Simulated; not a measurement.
# C6H18N3OV: single points with varied inputs, part 2 of 2

Gaussian basis; the settings change from run to run. Earlier steps stand in the parts before.

### 9 r2SCAN/cc-pVTZ-DK

Set apart from the defaults: charge +1, multiplicity 2, restricted open-shell orbitals, D4 dispersion.

in.yaml

```yaml
crystal:
  periodic: [false, false, false]
  atoms:
    - {symbol: C, position_ang: [-1.596073, 0.173446, 1.833669]}
    - {symbol: N, position_ang: [-0.163273, 0.230813, 1.730366]}
    - {symbol: C, position_ang: [0.474727, 0.549573, 2.981556]}
    - {symbol: V, position_ang: [0.733501, -0.190810, 0.170430]}
    - {symbol: O, position_ang: [2.215820, -0.575558, 0.510837]}
    - {symbol: N, position_ang: [0.724277, 1.267893, -0.964346]}
    - {symbol: C, position_ang: [-0.414235, 2.136172, -1.093596]}
    - {symbol: C, position_ang: [1.857731, 1.714500, -1.732399]}
    - {symbol: N, position_ang: [-0.095657, -1.621903, -0.654194]}
    - {symbol: C, position_ang: [-1.257290, -1.463368, -1.486253]}
    - {symbol: C, position_ang: [0.387026, -2.978361, -0.620936]}
    - {symbol: H, position_ang: [-2.053636, -0.104631, 0.881599]}
    - {symbol: H, position_ang: [-1.913064, -0.570431, 2.579496]}
    - {symbol: H, position_ang: [-2.015888, 1.143560, 2.138608]}
    - {symbol: H, position_ang: [0.198817, -0.173147, 3.763495]}
    - {symbol: H, position_ang: [1.558317, 0.540018, 2.872193]}
    - {symbol: H, position_ang: [0.172121, 1.545655, 3.336328]}
    - {symbol: H, position_ang: [-0.170953, 3.162440, -0.781114]}
    - {symbol: H, position_ang: [-1.247254, 1.796124, -0.474308]}
    - {symbol: H, position_ang: [-0.766251, 2.184895, -2.134792]}
    - {symbol: H, position_ang: [2.711414, 1.057217, -1.572856]}
    - {symbol: H, position_ang: [1.626427, 1.725248, -2.807583]}
    - {symbol: H, position_ang: [2.150065, 2.736884, -1.451148]}
    - {symbol: H, position_ang: [-2.100859, -2.065688, -1.117534]}
    - {symbol: H, position_ang: [-1.054287, -1.780863, -2.519720]}
    - {symbol: H, position_ang: [-1.581559, -0.420987, -1.523679]}
    - {symbol: H, position_ang: [0.616424, -3.343150, -1.632938]}
    - {symbol: H, position_ang: [1.291122, -3.048402, -0.017668]}
    - {symbol: H, position_ang: [-0.366911, -3.655241, -0.193114]}
basis:
  gaussian: {orbitals: cc-pVTZ-DK}
total_charge: 1
magnetization: {spin_polarized: false, initial_magnetization: 1}
hamiltonian: {xc: {name: r2SCAN}, dispersion: d4}
```

Run with:

```console
$ dft run in.yaml --threads 11 --pin off --events-out ev --progress --plain --max-ram 174080MiB --backend cuda --devices 0, --max-vram 75GiB
```

The log of the run, shortened:

```text
Functional definition: r2SCAN
  name "r2SCAN"
  cite "Furness, Kaplan, Ning, Perdew & Sun, J. Phys. Chem. Lett. 11, 8208 (2020) doi:10.1021/acs.jpclett.0c02405"
  cite "Furness, Kaplan, Ning, Perdew & Sun, J. Phys. Chem. Lett. 11, 9248 (2020) doi:10.1021/acs.jpclett.0c03077"
  parent r2scan
[...]
3263 factors; their error is unknown
[...]
mean field -38863.99736036 eV, -1428.2255600298 hartree, gradient 2.6e-5 eV, S^2 0.750000; 5 other end points of the search recorded, 0 dependent functions left out
reference -38863.99738536 eV, -1428.2255609486 hartree; 53, 52 occupied and 567, 568 virtual orbitals, 3263 factors
Total energy: -38864.22255263 eV, -1428.2338356930 hartree
Relativity: scalar
```

Wall time 12 s (1 × H100 with 11 threads of AMD EPYC 7R13, shared host); peak host memory 1.7 GiB.

### 10 wB97M-V/cc-pVTZ-DK

in.yaml: that of step 9 with these lines changed.

```diff
@@ -34,4 +34,3 @@
   gaussian: {orbitals: cc-pVTZ-DK}
-total_charge: 1
-magnetization: {spin_polarized: false, initial_magnetization: 1}
-hamiltonian: {xc: {name: r2SCAN}, dispersion: d4}
+hamiltonian: {xc: {name: wB97M-V}}
+output: {forces: true}
```

The command is unchanged.

The log of the run, shortened:

```text
Functional definition: wB97M-V
  name "wB97M-V"
  cite "Mardirossian & Head-Gordon, J. Chem. Phys. 144, 214110 (2016) doi:10.1063/1.4952647"
  cite "Becke, J. Chem. Phys. 107, 8554 (1997) doi:10.1063/1.475007"
  cite "Vydrov & Van Voorhis, J. Chem. Phys. 133, 244103 (2010) doi:10.1063/1.3521275"
  # Of w^i u^j: cxij and so on, Table III.
[...]
  gx(w, u) = 1 - cx + cx01*u + cx10*w
  gss(w, u) = css00 + css04*u^4 + css10*w + css20*w^2 + css43*w^4*u^3
  gos(w, u) = cos00 + cos10*w + (cos20 + cos21*u)*w^2 + (cos60 + cos61*u)*w^6
[...]
      + integral(e_c_pw_mod_opposite_spin*gos(b97_w_opposite, b97_u_opposite)) + vv10(b, c)
3323 factors; their error is unknown
800 factors; integrals over basis functions are off by at most 5.9e-6 eV
[...]
Atom 19 at    -0.766251     2.184895    -2.134792 Å, force     0.031134    -0.014313     0.093558 eV/Å
Atom 20 at     2.711414     1.057217    -1.572856 Å, force    -0.068304     0.055278    -0.014906 eV/Å
Atom 21 at     1.626427     1.725248    -2.807583 Å, force     0.021619    -0.004104     0.099627 eV/Å
Atom 22 at     2.150065     2.736884    -1.451148 Å, force    -0.030381    -0.093311    -0.017373 eV/Å
Atom 23 at    -2.100859    -2.065688    -1.117534 Å, force     0.076920     0.058467    -0.024221 eV/Å
Atom 24 at    -1.054287    -1.780863    -2.519720 Å, force    -0.008995     0.027296     0.092369 eV/Å
Atom 25 at    -1.581559    -0.420987    -1.523679 Å, force     0.017493    -0.060847     0.008468 eV/Å
Atom 26 at     0.616424    -3.343150    -1.632938 Å, force    -0.019921     0.041234     0.088382 eV/Å
Atom 27 at     1.291122    -3.048402    -0.017668 Å, force    -0.073886     0.003066    -0.049843 eV/Å
Atom 28 at    -0.366911    -3.655241    -0.193114 Å, force     0.070476     0.063939    -0.036662 eV/Å
Dipole moment:    -0.556541     0.143871    -0.127463 e Å
```

Wall time 11 s (1 × H100 with 11 threads of AMD EPYC 7R13, shared host); peak host memory 1.6 GiB.

Largest force 0.448 eV/Å, dipole 2.83 D.

### 11 The runs in one table

| level | charge | multiplicity | geometry | functions | energy (eV) | time |
| --- | --- | --- | --- | --- | --- | --- |
| B2GP-PLYP/6-31G* | 0 | 1 | shaken | 222 | -38694.523 | 16 s |
| PBE0/STO-3G | 0 | 1 | relaxed, point charge | 86 | -38276.927 | 4.5 s |
| wB97M-V/def2-mTZVP | 0 | 1 | relaxed | 282 | -38718.118 | 7.5 s |
| revPBE/aug-cc-pVDZ | 0 | 1 | relaxed | 451 | -38721.334 | 6.5 s |
| wB97X-V/ANO-RCC-VTZP | 0 | 3 | relaxed | 611 | -38868.888 | 74 s |
| PBE-QIDH/x2c-TZVPPall | 0 | 1 | relaxed | 626 | -38852.299 | 6.5 s |
| wB97M-V/def2-TZVPP | 0 | 1 | shaken | 626 | -38710.775 | 7 s |
| r2SCAN/cc-pVTZ-DK | 1 | 2 | relaxed | 620 | -38864.223 | 12 s |
| wB97M-V/cc-pVTZ-DK | 0 | 1 | relaxed | 620 | -38869.059 | 11 s |

### 12 Results

What follows sums up all 2 parts.

```
                                         quantity                       value
                                             runs                           9
                                         quickest          PBE0/STO-3G, 4.5 s
                                          slowest  wB97X-V/ANO-RCC-VTZP, 74 s
spread of total energies, same state and geometry                    150.9 eV
                  dipole, same state and geometry              2.74 to 2.83 D
```

wB97X-V/ANO-RCC-VTZP took 17 times as long as PBE0/STO-3G. The jobs differ in tasks and options as well as level. Total energies at one charge and spin differ by 151 eV between levels, so only differences within one level mean anything. Some of these runs are scalar-relativistic and others not, which shifts the totals of all-electron atoms past neon by eV; core potentials, where a basis has them, take the core out of the total altogether. At the PBE0-D4/def2-TZVP geometry and in the same state, runs without warnings or point charges leave forces up to 1.83 eV/Å (revPBE/aug-cc-pVDZ), against 25.3 eV/Å where the atoms were moved.
